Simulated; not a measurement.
**GaH3+ (doublet): PBE, BLYP, r2SCAN, PBE0, B3LYP over a scan of the distance Ga1–H3, cc-pVTZ**

Aim: run GaH3+ (doublet) with these functionals over a scan of the distance Ga1–H3, and hold them against the top wave-function level at the same points.

Program: an electronic-structure code, Gaussian basis. Level of theory: cc-pVTZ, all electrons in the functionals. These are calculated values, not measurements.

Plan: PBE, BLYP, r2SCAN, PBE0, B3LYP, at 1.356 Å; 1.532 Å; 1.702 Å; 2.118 Å; 2.894 Å; 4.154 Å.

21 further runs of the same task are left out: 10 for a known fault of the program, 6 that didn't finish, 5 set aside as unsound or not needed.

### 1 What is computed

The geometry derives from a PBE0/def2-TZVP stationary point (not a proven minimum). One bond is set to the value named and the two fragments are kept rigid. No spin-orbit coupling is included. The filled d shell of Ga may be among the frozen orbitals whatever the setting's name suggests; the logs give the count.

4 atoms, charge 1, spin multiplicity 2.

Atoms are counted from 1 here; the program's logs count them from 0.

Bond lengths: Ga1–H3 1.532 Å, Ga1–H4 1.532 Å. Angles: H3–Ga1–H4 170.9°.

No dispersion term is added. B3LYP takes the VWN-RPA correlation.

The geometry shown and the zero of energy belong to the point 1.532 Å. The yardstick, UCCSDT(Q), and other wave-function levels (R restricted, U unrestricted, valence and pair active spaces) come from earlier runs.

### 2 PBE, 1.356 Å

Contents of in.yaml:

```yaml
crystal:
  periodic: [false, false, false]
  atoms:
    - {symbol: Ga, position_ang: [0.000000, 0.025527, -0.002431]}
    - {symbol: H, position_ang: [0.000000, -2.047064, -0.002431]}
    - {symbol: H, position_ang: [0.000000, 0.133602, -1.354118]}
    - {symbol: H, position_ang: [0.000000, 0.147632, 1.524739]}
basis:
  gaussian: {orbitals: cc-pVTZ}
total_charge: 1
magnetization: {spin_polarized: true, initial_magnetization: 1}
hamiltonian: {xc: {name: PBE}}
output: {orbitals: {seedname: orbitals}}
```

Launch:

```console
> dft run in.yaml --threads 1 --pin off --events-out ev --progress --plain --max-ram 2393MiB
```

Log, shortened:

```text
Functional definition: PBE
  name "PBE"
  cite "Perdew, Burke & Ernzerhof, Phys. Rev. Lett. 77, 3865 (1996) doi:10.1103/PhysRevLett.77.3865"
  parent pbe
[...]
543 factors; their error is unknown
[...]
mean field -52408.17571586 eV, -1925.9649340203 hartree, gradient 4.4e-5 eV, S^2 0.751630; 0 other end points of the search recorded, 0 dependent functions left out
reference -52408.17575879 eV, -1925.9649355981 hartree; 17, 16 occupied and 68, 69 virtual orbitals, 543 factors
Total energy: -52408.17575879 eV, -1925.9649355981 hartree
```

It took 2 s on 1 thread of Arm Neoverse V1, shared host.

From the report: ⟨S²⟩ of the determinant 0.752 (pure doublet: 0.75).

### 3 PBE, 1.532 Å

Contents of in.yaml:

```yaml
crystal:
  periodic: [false, false, false]
  atoms:
    - {symbol: Ga, position_ang: [0.000000, 0.025333, 0.000000]}
    - {symbol: H, position_ang: [0.000000, -2.047258, 0.000000]}
    - {symbol: H, position_ang: [0.000000, 0.147438, -1.527170]}
    - {symbol: H, position_ang: [0.000000, 0.147438, 1.527170]}
basis:
  gaussian: {orbitals: cc-pVTZ}
total_charge: 1
magnetization: {spin_polarized: true, initial_magnetization: 1}
hamiltonian: {xc: {name: PBE}}
output: {orbitals: {seedname: orbitals}}
```

Launched as before.

Log, shortened:

```text
Functional definition: PBE
  name "PBE"
  cite "Perdew, Burke & Ernzerhof, Phys. Rev. Lett. 77, 3865 (1996) doi:10.1103/PhysRevLett.77.3865"
  parent pbe
[...]
543 factors; their error is unknown
[...]
mean field -52408.52313279 eV, -1925.9777013572 hartree, gradient 2.0e-5 eV, S^2 0.751778; 0 other end points of the search recorded, 0 dependent functions left out
reference -52408.52317538 eV, -1925.9777029224 hartree; 17, 16 occupied and 68, 69 virtual orbitals, 543 factors
Total energy: -52408.52317538 eV, -1925.9777029224 hartree
```

Run time: 2 s. Hardware: 1 thread of Arm Neoverse V1, shared host.

From the report: ⟨S²⟩ of the determinant 0.752 (pure doublet: 0.75).

### 4 PBE, 1.702 Å

Contents of in.yaml:

```yaml
crystal:
  periodic: [false, false, false]
  atoms:
    - {symbol: Ga, position_ang: [0.000000, 0.025145, 0.002347]}
    - {symbol: H, position_ang: [0.000000, -2.047446, 0.002347]}
    - {symbol: H, position_ang: [0.000000, 0.160796, -1.694238]}
    - {symbol: H, position_ang: [0.000000, 0.147250, 1.529517]}
basis:
  gaussian: {orbitals: cc-pVTZ}
total_charge: 1
magnetization: {spin_polarized: true, initial_magnetization: 1}
hamiltonian: {xc: {name: PBE}}
output: {orbitals: {seedname: orbitals}}
```

The command is unchanged.

Log, shortened:

```text
Functional definition: PBE
  name "PBE"
  cite "Perdew, Burke & Ernzerhof, Phys. Rev. Lett. 77, 3865 (1996) doi:10.1103/PhysRevLett.77.3865"
  parent pbe
[...]
543 factors; their error is unknown
[...]
mean field -52408.36815164 eV, -1925.9720059048 hartree, gradient 2.0e-5 eV, S^2 0.752125; 0 other end points of the search recorded, 0 dependent functions left out
reference -52408.36819437 eV, -1925.9720074751 hartree; 17, 16 occupied and 68, 69 virtual orbitals, 543 factors
Total energy: -52408.36819437 eV, -1925.9720074751 hartree
```

Wall time 2 s (1 thread of Arm Neoverse V1, shared host).

From the report: ⟨S²⟩ of the determinant 0.752 (pure doublet: 0.75).

From 1.532 Å: +15.0 kJ/mol.

### 5 PBE, 2.118 Å

Contents of in.yaml:

```yaml
crystal:
  periodic: [false, false, false]
  atoms:
    - {symbol: Ga, position_ang: [0.000000, 0.024686, 0.008093]}
    - {symbol: H, position_ang: [0.000000, -2.047905, 0.008093]}
    - {symbol: H, position_ang: [0.000000, 0.193492, -2.103169]}
    - {symbol: H, position_ang: [0.000000, 0.146791, 1.535263]}
basis:
  gaussian: {orbitals: cc-pVTZ}
total_charge: 1
magnetization: {spin_polarized: true, initial_magnetization: 1}
hamiltonian: {xc: {name: PBE}}
output: {orbitals: {seedname: orbitals}}
```

Launched as before.

Log, shortened:

```text
Functional definition: PBE
  name "PBE"
  cite "Perdew, Burke & Ernzerhof, Phys. Rev. Lett. 77, 3865 (1996) doi:10.1103/PhysRevLett.77.3865"
  parent pbe
[...]
543 factors; their error is unknown
[...]
mean field -52407.33878064 eV, -1925.9341772184 hartree, gradient 3.4e-5 eV, S^2 0.759514; 2 other end points of the search recorded, 0 dependent functions left out
reference -52407.33882319 eV, -1925.9341787820 hartree; 17, 16 occupied and 68, 69 virtual orbitals, 543 factors
Total energy: -52407.33882319 eV, -1925.9341787820 hartree
```

Run time: 2.1 s. Hardware: 1 thread of Arm Neoverse V1, shared host.

From the report: ⟨S²⟩ of the determinant 0.760 (pure doublet: 0.75).

From 1.532 Å: +114.3 kJ/mol.

### 6 PBE, 2.894 Å

Contents of in.yaml:

```yaml
crystal:
  periodic: [false, false, false]
  atoms:
    - {symbol: Ga, position_ang: [0.000000, 0.023829, 0.018810]}
    - {symbol: H, position_ang: [0.000000, -2.048762, 0.018810]}
    - {symbol: H, position_ang: [0.000000, 0.254483, -2.865983]}
    - {symbol: H, position_ang: [0.000000, 0.145934, 1.545980]}
basis:
  gaussian: {orbitals: cc-pVTZ}
total_charge: 1
magnetization: {spin_polarized: true, initial_magnetization: 1}
hamiltonian: {xc: {name: PBE}}
output: {orbitals: {seedname: orbitals}}
```

Same command.

Log, shortened:

```text
Functional definition: PBE
  name "PBE"
  cite "Perdew, Burke & Ernzerhof, Phys. Rev. Lett. 77, 3865 (1996) doi:10.1103/PhysRevLett.77.3865"
  parent pbe
[...]
543 factors; their error is unknown
[...]
mean field -52406.04946128 eV, -1925.8867956061 hartree, gradient 2.2e-5 eV, S^2 1.095471; 5 other end points of the search recorded, 0 dependent functions left out
reference -52406.04950659 eV, -1925.8867972711 hartree; 17, 16 occupied and 68, 69 virtual orbitals, 543 factors
Total energy: -52406.04950659 eV, -1925.8867972711 hartree
```

It took 5.5 s on 1 thread of Arm Neoverse V1, shared host.

From the report: ⟨S²⟩ of the determinant 1.095 (pure doublet: 0.75).

From 1.532 Å: +238.7 kJ/mol.

### 7 PBE, 4.154 Å

Contents of in.yaml:

```yaml
crystal:
  periodic: [false, false, false]
  atoms:
    - {symbol: Ga, position_ang: [0.000000, 0.022438, 0.036213]}
    - {symbol: H, position_ang: [0.000000, -2.050153, 0.036213]}
    - {symbol: H, position_ang: [0.000000, 0.353514, -4.104573]}
    - {symbol: H, position_ang: [0.000000, 0.144543, 1.563383]}
basis:
  gaussian: {orbitals: cc-pVTZ}
total_charge: 1
magnetization: {spin_polarized: true, initial_magnetization: 1}
hamiltonian: {xc: {name: PBE}}
output: {orbitals: {seedname: orbitals}}
```

Launched as before.

Log, shortened:

```text
Functional definition: PBE
  name "PBE"
  cite "Perdew, Burke & Ernzerhof, Phys. Rev. Lett. 77, 3865 (1996) doi:10.1103/PhysRevLett.77.3865"
  parent pbe
[...]
543 factors; their error is unknown
[...]
mean field -52405.72689313 eV, -1925.8749414449 hartree, gradient 6.4e-5 eV, S^2 1.137692; 6 other end points of the search recorded, 0 dependent functions left out
reference -52405.72694192 eV, -1925.8749432380 hartree; 17, 16 occupied and 68, 69 virtual orbitals, 543 factors
Total energy: -52405.72694192 eV, -1925.8749432380 hartree
```

It took 8 s on 1 thread of Arm Neoverse V1, shared host.

From the report: ⟨S²⟩ of the determinant 1.138 (pure doublet: 0.75).

From 1.532 Å: +269.8 kJ/mol.

### 8 BLYP, 1.356 Å

Contents of in.yaml:

```yaml
crystal:
  periodic: [false, false, false]
  atoms:
    - {symbol: Ga, position_ang: [0.000000, 0.025527, -0.002431]}
    - {symbol: H, position_ang: [0.000000, -2.047064, -0.002431]}
    - {symbol: H, position_ang: [0.000000, 0.133602, -1.354118]}
    - {symbol: H, position_ang: [0.000000, 0.147632, 1.524739]}
basis:
  gaussian: {orbitals: cc-pVTZ}
total_charge: 1
magnetization: {spin_polarized: true, initial_magnetization: 1}
hamiltonian: {xc: {name: BLYP}}
```

Launched as before.

Log, shortened:

```text
Functional definition: BLYP
  name "BLYP"
  cite "Becke, Phys. Rev. A 38, 3098 (1988) doi:10.1103/PhysRevA.38.3098"
  cite "Lee, Yang & Parr, Phys. Rev. B 37, 785 (1988) doi:10.1103/PhysRevB.37.785"
[...]
543 factors; their error is unknown
[...]
mean field -52418.15578438 eV, -1926.3316947738 hartree, gradient 1.5e-5 eV, S^2 0.751612; 0 other end points of the search recorded, 0 dependent functions left out
reference -52418.15607872 eV, -1926.3317055906 hartree; 17, 16 occupied and 68, 69 virtual orbitals, 543 factors
Total energy: -52418.15607872 eV, -1926.3317055906 hartree
```

Wall time 2.4 s (1 thread of Arm Neoverse V1, shared host).

From the report: ⟨S²⟩ of the determinant 0.752 (pure doublet: 0.75).

### 9 BLYP, 1.532 Å

Contents of in.yaml:

```yaml
crystal:
  periodic: [false, false, false]
  atoms:
    - {symbol: Ga, position_ang: [0.000000, 0.025333, 0.000000]}
    - {symbol: H, position_ang: [0.000000, -2.047258, 0.000000]}
    - {symbol: H, position_ang: [0.000000, 0.147438, -1.527170]}
    - {symbol: H, position_ang: [0.000000, 0.147438, 1.527170]}
basis:
  gaussian: {orbitals: cc-pVTZ}
total_charge: 1
magnetization: {spin_polarized: true, initial_magnetization: 1}
hamiltonian: {xc: {name: BLYP}}
```

Same command.

Log, shortened:

```text
Functional definition: BLYP
  name "BLYP"
  cite "Becke, Phys. Rev. A 38, 3098 (1988) doi:10.1103/PhysRevA.38.3098"
  cite "Lee, Yang & Parr, Phys. Rev. B 37, 785 (1988) doi:10.1103/PhysRevB.37.785"
[...]
543 factors; their error is unknown
[...]
mean field -52418.50527677 eV, -1926.3445383824 hartree, gradient 2.9e-5 eV, S^2 0.751753; 0 other end points of the search recorded, 0 dependent functions left out
reference -52418.50557106 eV, -1926.3445491971 hartree; 17, 16 occupied and 68, 69 virtual orbitals, 543 factors
Total energy: -52418.50557106 eV, -1926.3445491971 hartree
```

It took 2.3 s on 1 thread of Arm Neoverse V1, shared host.

From the report: ⟨S²⟩ of the determinant 0.752 (pure doublet: 0.75).

### 10 BLYP, 1.702 Å

Contents of in.yaml:

```yaml
crystal:
  periodic: [false, false, false]
  atoms:
    - {symbol: Ga, position_ang: [0.000000, 0.025145, 0.002347]}
    - {symbol: H, position_ang: [0.000000, -2.047446, 0.002347]}
    - {symbol: H, position_ang: [0.000000, 0.160796, -1.694238]}
    - {symbol: H, position_ang: [0.000000, 0.147250, 1.529517]}
basis:
  gaussian: {orbitals: cc-pVTZ}
total_charge: 1
magnetization: {spin_polarized: true, initial_magnetization: 1}
hamiltonian: {xc: {name: BLYP}}
```

The command is unchanged.

Log, shortened:

```text
Functional definition: BLYP
  name "BLYP"
  cite "Becke, Phys. Rev. A 38, 3098 (1988) doi:10.1103/PhysRevA.38.3098"
  cite "Lee, Yang & Parr, Phys. Rev. B 37, 785 (1988) doi:10.1103/PhysRevB.37.785"
[...]
543 factors; their error is unknown
[...]
mean field -52418.35509039 eV, -1926.3390191346 hartree, gradient 3.7e-5 eV, S^2 0.752144; 0 other end points of the search recorded, 0 dependent functions left out
reference -52418.35538776 eV, -1926.3390300627 hartree; 17, 16 occupied and 68, 69 virtual orbitals, 543 factors
Total energy: -52418.35538776 eV, -1926.3390300627 hartree
```

It took 2.3 s on 1 thread of Arm Neoverse V1, shared host.

From the report: ⟨S²⟩ of the determinant 0.752 (pure doublet: 0.75).

From 1.532 Å: +14.5 kJ/mol.

### 11 BLYP, 2.118 Å

Contents of in.yaml:

```yaml
crystal:
  periodic: [false, false, false]
  atoms:
    - {symbol: Ga, position_ang: [0.000000, 0.024686, 0.008093]}
    - {symbol: H, position_ang: [0.000000, -2.047905, 0.008093]}
    - {symbol: H, position_ang: [0.000000, 0.193492, -2.103169]}
    - {symbol: H, position_ang: [0.000000, 0.146791, 1.535263]}
basis:
  gaussian: {orbitals: cc-pVTZ}
total_charge: 1
magnetization: {spin_polarized: true, initial_magnetization: 1}
hamiltonian: {xc: {name: BLYP}}
```

Same command.

Log, shortened:

```text
Functional definition: BLYP
  name "BLYP"
  cite "Becke, Phys. Rev. A 38, 3098 (1988) doi:10.1103/PhysRevA.38.3098"
  cite "Lee, Yang & Parr, Phys. Rev. B 37, 785 (1988) doi:10.1103/PhysRevB.37.785"
[...]
543 factors; their error is unknown
[...]
mean field -52417.36379310 eV, -1926.3025896310 hartree, gradient 1.9e-5 eV, S^2 0.765370; 3 other end points of the search recorded, 0 dependent functions left out
reference -52417.36409500 eV, -1926.3026007258 hartree; 17, 16 occupied and 68, 69 virtual orbitals, 543 factors
Total energy: -52417.36409500 eV, -1926.3026007258 hartree
```

Run time: 3.8 s. Hardware: 1 thread of Arm Neoverse V1, shared host.

From the report: ⟨S²⟩ of the determinant 0.765 (pure doublet: 0.75).

From 1.532 Å: +110.1 kJ/mol.

### 12 BLYP, 2.894 Å

Contents of in.yaml:

```yaml
crystal:
  periodic: [false, false, false]
  atoms:
    - {symbol: Ga, position_ang: [0.000000, 0.023829, 0.018810]}
    - {symbol: H, position_ang: [0.000000, -2.048762, 0.018810]}
    - {symbol: H, position_ang: [0.000000, 0.254483, -2.865983]}
    - {symbol: H, position_ang: [0.000000, 0.145934, 1.545980]}
basis:
  gaussian: {orbitals: cc-pVTZ}
total_charge: 1
magnetization: {spin_polarized: true, initial_magnetization: 1}
hamiltonian: {xc: {name: BLYP}}
```

Same command.

Log, shortened:

```text
Functional definition: BLYP
  name "BLYP"
  cite "Becke, Phys. Rev. A 38, 3098 (1988) doi:10.1103/PhysRevA.38.3098"
  cite "Lee, Yang & Parr, Phys. Rev. B 37, 785 (1988) doi:10.1103/PhysRevB.37.785"
[...]
543 factors; their error is unknown
[...]
mean field -52416.13268231 eV, -1926.2573471440 hartree, gradient 2.2e-6 eV, S^2 1.059806; 3 other end points of the search recorded, 0 dependent functions left out
reference -52416.13299978 eV, -1926.2573588110 hartree; 17, 16 occupied and 68, 69 virtual orbitals, 543 factors
Total energy: -52416.13299978 eV, -1926.2573588110 hartree
```

It took 5.5 s on 1 thread of Arm Neoverse V1, shared host.

From the report: ⟨S²⟩ of the determinant 1.060 (pure doublet: 0.75).

From 1.532 Å: +228.9 kJ/mol.

### 13 BLYP, 4.154 Å

Contents of in.yaml:

```yaml
crystal:
  periodic: [false, false, false]
  atoms:
    - {symbol: Ga, position_ang: [0.000000, 0.022438, 0.036213]}
    - {symbol: H, position_ang: [0.000000, -2.050153, 0.036213]}
    - {symbol: H, position_ang: [0.000000, 0.353514, -4.104573]}
    - {symbol: H, position_ang: [0.000000, 0.144543, 1.563383]}
basis:
  gaussian: {orbitals: cc-pVTZ}
total_charge: 1
magnetization: {spin_polarized: true, initial_magnetization: 1}
hamiltonian: {xc: {name: BLYP}}
```

The command is unchanged.

Log, shortened:

```text
Functional definition: BLYP
  name "BLYP"
  cite "Becke, Phys. Rev. A 38, 3098 (1988) doi:10.1103/PhysRevA.38.3098"
  cite "Lee, Yang & Parr, Phys. Rev. B 37, 785 (1988) doi:10.1103/PhysRevB.37.785"
[...]
543 factors; their error is unknown
[...]
mean field -52415.80241525 eV, -1926.2452100536 hartree, gradient 7.5e-5 eV, S^2 1.121599; 6 other end points of the search recorded, 0 dependent functions left out
reference -52415.80276078 eV, -1926.2452227516 hartree; 17, 16 occupied and 68, 69 virtual orbitals, 543 factors
Total energy: -52415.80276078 eV, -1926.2452227516 hartree
```

Wall time 7 s (1 thread of Arm Neoverse V1, shared host).

From the report: ⟨S²⟩ of the determinant 1.122 (pure doublet: 0.75).

From 1.532 Å: +260.8 kJ/mol.

### 14 r2SCAN, 1.356 Å

Contents of in.yaml:

```yaml
crystal:
  periodic: [false, false, false]
  atoms:
    - {symbol: Ga, position_ang: [0.000000, 0.025527, -0.002431]}
    - {symbol: H, position_ang: [0.000000, -2.047064, -0.002431]}
    - {symbol: H, position_ang: [0.000000, 0.133602, -1.354118]}
    - {symbol: H, position_ang: [0.000000, 0.147632, 1.524739]}
basis:
  gaussian: {orbitals: cc-pVTZ}
total_charge: 1
magnetization: {spin_polarized: true, initial_magnetization: 1}
hamiltonian: {xc: {name: r2SCAN}}
```

Launched as before.

Log, shortened:

```text
Functional definition: r2SCAN
  name "r2SCAN"
  cite "Furness, Kaplan, Ning, Perdew & Sun, J. Phys. Chem. Lett. 11, 8208 (2020) doi:10.1021/acs.jpclett.0c02405"
  cite "Furness, Kaplan, Ning, Perdew & Sun, J. Phys. Chem. Lett. 11, 9248 (2020) doi:10.1021/acs.jpclett.0c03077"
  parent r2scan
[...]
543 factors; their error is unknown
[...]
mean field -52415.98216362 eV, -1926.2518156842 hartree, gradient 7.1e-5 eV, S^2 0.752994; 0 other end points of the search recorded, 0 dependent functions left out
reference -52415.98217915 eV, -1926.2518162550 hartree; 17, 16 occupied and 68, 69 virtual orbitals, 543 factors
Total energy: -52415.98217915 eV, -1926.2518162550 hartree
```

It took 4.8 s on 1 thread of Arm Neoverse V1, shared host.

From the report: ⟨S²⟩ of the determinant 0.753 (pure doublet: 0.75).

(Continued in part 2 of 3.)
